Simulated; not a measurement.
Molecular dynamics of BH$_{3}$W$_{8}$C$_{8}$

Input:

```yaml
crystal:
  lattice:
    - [5.8034, 0.0, 0.0]
    - [-2.9017, 5.025892, 0.0]
    - [0.0, 0.0, 17.2429]
  atoms:
    - { symbol: W, position: [0.0, 0.0, 0.0579949] }
    - { symbol: C, position: [0.3333333, 0.1666667, 0.1400171] }
    - { symbol: W, position: [0.0, 0.0, 0.2220392] }
    - { symbol: C, position: [0.3333333, 0.1666667, 0.3040614] }
    - { symbol: W, position: [0.0, 0.5, 0.0579949] }
    - { symbol: C, position: [0.3333333, 0.6666667, 0.1400171] }
    - { symbol: W, position: [0.0, 0.5, 0.2220392] }
    - { symbol: C, position: [0.3333333, 0.6666667, 0.3040614] }
    - { symbol: W, position: [0.5, 0.0, 0.0579949] }
    - { symbol: C, position: [0.8333333, 0.1666667, 0.1400171] }
    - { symbol: W, position: [0.5, 0.0, 0.2220392] }
    - { symbol: C, position: [0.8333333, 0.1666667, 0.3040614] }
    - { symbol: W, position: [0.5, 0.5, 0.0579949] }
    - { symbol: C, position: [0.8333333, 0.6666667, 0.1400171] }
    - { symbol: W, position: [0.5, 0.5, 0.2220392] }
    - { symbol: C, position: [0.8333333, 0.6666667, 0.3040614] }
    - { symbol: B, position: [0.5174215, 0.5217782, 0.5165574] }
    - { symbol: H, position: [0.3299257, 0.3028089, 0.5269094] }
    - { symbol: H, position: [0.7363871, 0.553254, 0.5269094] }
    - { symbol: H, position: [0.4859517, 0.7092717, 0.5269094] }
basis:
  ecutwfc: 420.0
kpoints:
  mp_grid: { grid: [2, 2, 1] }
hamiltonian:
  xc: lda
  pseudopotentials: { kind: paw, paw: { folder: soft_1 } }
scf:
  occupations: { method: fermi_dirac, width: 0.05 }
  lower_state_search: "off"
md:
  timestep: 0.5
  n_steps: 500
  ensemble: nve
  initial_velocities: zero
  seed: 307102
  initial_site_velocities:
    - { site: 16, velocity: [0.004039, 0.0, -0.011098] }
    - { site: 17, velocity: [0.004039, 0.0, -0.011098] }
    - { site: 18, velocity: [0.004039, 0.0, -0.011098] }
    - { site: 19, velocity: [0.004039, 0.0, -0.011098] }
  constraints: [{ sites: [0, 4, 8, 12] }]
```

Command:

```bash
$ dft run input.yaml --threads 2 --pin off --max-ram 5120MiB --backend cpu --events-out ev --progress --plain --runs-dir out
```

It starts from an unrelaxed structure (largest force component 5.25 eV/Å).

Output, in part (step lines):

```
md step     0: t =     0.00 fs  T =    48.3 K  F+E_penalty+E_count = -83164.90248646 eV  E_kin = 0.099992 eV  conserved = -83164.80249436 eV  (15 SCF iters)
md step     1: t =     0.50 fs  T =    55.2 K  F+E_penalty+E_count = -83164.91672051 eV  E_kin = 0.114221 eV  conserved = -83164.80249914 eV  (6 SCF iters)
md step     2: t =     1.00 fs  T =    75.2 K  F+E_penalty+E_count = -83164.95808787 eV  E_kin = 0.155574 eV  conserved = -83164.80251394 eV  (7 SCF iters)
md step     3: t =     1.50 fs  T =   108.2 K  F+E_penalty+E_count = -83165.02634913 eV  E_kin = 0.223808 eV  conserved = -83164.80254153 eV  (7 SCF iters)
md step     4: t =     2.00 fs  T =   154.0 K  F+E_penalty+E_count = -83165.12106823 eV  E_kin = 0.318482 eV  conserved = -83164.80258630 eV  (7 SCF iters)
md step     5: t =     2.50 fs  T =   212.2 K  F+E_penalty+E_count = -83165.24154511 eV  E_kin = 0.438890 eV  conserved = -83164.80265471 eV  (5 SCF iters)
md step     6: t =     3.00 fs  T =   282.4 K  F+E_penalty+E_count = -83165.38672503 eV  E_kin = 0.583972 eV  conserved = -83164.80275275 eV  (3 SCF iters)
md step     7: t =     3.50 fs  T =   363.7 K  F+E_penalty+E_count = -83165.55511257 eV  E_kin = 0.752229 eV  conserved = -83164.80288317 eV  (3 SCF iters)
[... lines left out ...]
md step   500: t =   250.00 fs  T =  2256.3 K  F+E_penalty+E_count = -83169.47078814 eV  E_kin = 4.666315 eV  conserved = -83164.80447342 eV  (11 SCF iters)
```

The steps, from the saved trajectory:

| time (fs) | T (K) | potential energy less start (eV) | conserved less start (meV/atom) |
| --- | --- | --- | --- |
| 0.0 | 48 | 0.000 | 0.00 |
| 8.0 | 1392 | -2.782 | -0.12 |
| 16.0 | 1814 | -3.655 | -0.19 |
| 24.0 | 179 | -0.270 | 0.02 |
| 32.0 | 1648 | -3.312 | -0.18 |
| 40.0 | 1484 | -2.971 | -0.12 |
| 48.0 | 287 | -0.493 | -0.02 |
| 56.0 | 1291 | -2.571 | -0.10 |
| 64.0 | 1764 | -3.552 | -0.18 |
| 72.0 | 530 | -0.997 | -0.01 |
| 80.0 | 1713 | -3.446 | -0.18 |
| 88.0 | 1390 | -2.776 | -0.08 |
| 96.0 | 893 | -1.747 | -0.04 |
| 104.0 | 1830 | -3.687 | -0.10 |
| 112.0 | 2329 | -4.719 | -0.11 |
| 120.0 | 2458 | -4.990 | -0.30 |
| 128.0 | 2339 | -4.742 | -0.21 |
| 136.0 | 2372 | -4.808 | -0.15 |
| 144.0 | 2486 | -5.043 | -0.06 |
| 152.0 | 3062 | -6.236 | -0.20 |
| 160.0 | 1403 | -2.804 | -0.07 |
| 168.0 | 2020 | -4.083 | -0.27 |
| 176.0 | 3778 | -7.717 | -0.21 |
| 184.0 | 2748 | -5.589 | -0.30 |
| 192.0 | 1973 | -3.988 | -0.36 |
| 200.0 | 3115 | -6.344 | -0.14 |
| 208.0 | 3649 | -7.455 | -0.44 |
| 216.0 | 1892 | -3.811 | 0.06 |
| 224.0 | 2748 | -5.596 | -0.57 |
| 232.0 | 2826 | -5.751 | -0.26 |
| 240.0 | 2291 | -4.643 | -0.29 |
| 248.0 | 2056 | -4.153 | -0.03 |

All steps were run. The conserved energy stayed within 1.4 meV per atom of its start (net change -0.099 meV per atom), so there is no drift, though single steps change it by up to 26 meV in the whole system, a sign of fast motions only just resolved. A run of 0.25 ps of so small a system gives no equilibrium averages. Limits of this set-up: coarse k mesh, thin slab, slab without dipole correction, PAW files made for another functional.

Mean squared displacements from the first frame to the last: W 0.00 Å², C 0.21 Å², B 9.03 Å², H 19.68 Å².

Last frame:

```xyz
20
Lattice="5.8034 0.0000 0.0000 -2.9017 5.0259 0.0000 0.0000 0.0000 17.2429" Properties=species:S:1:pos:R:3
W 0.000 0.000 1.000
C 1.544 0.931 2.349
W 0.008 -0.006 3.737
C 1.226 0.683 5.211
W -1.451 2.513 1.000
C 0.047 3.348 2.278
W -1.466 2.530 3.848
C 0.091 3.247 5.195
W 2.902 0.000 1.000
C 4.323 0.849 2.123
W 2.926 -0.010 3.892
C 5.268 1.350 4.845
W 1.451 2.513 1.000
C 2.805 3.255 2.124
W 1.539 2.562 3.821
C 2.933 3.372 4.885
B 0.353 2.080 6.178
H -4.437 -0.044 6.458
H 3.249 2.633 5.724
H 0.109 1.546 7.193
```

Time of the run: 19 min on 2 threads of Intel(R) Xeon(R) Platinum 8488C (Sapphire Rapids), with other jobs on the host, peak memory 1.1 GiB.
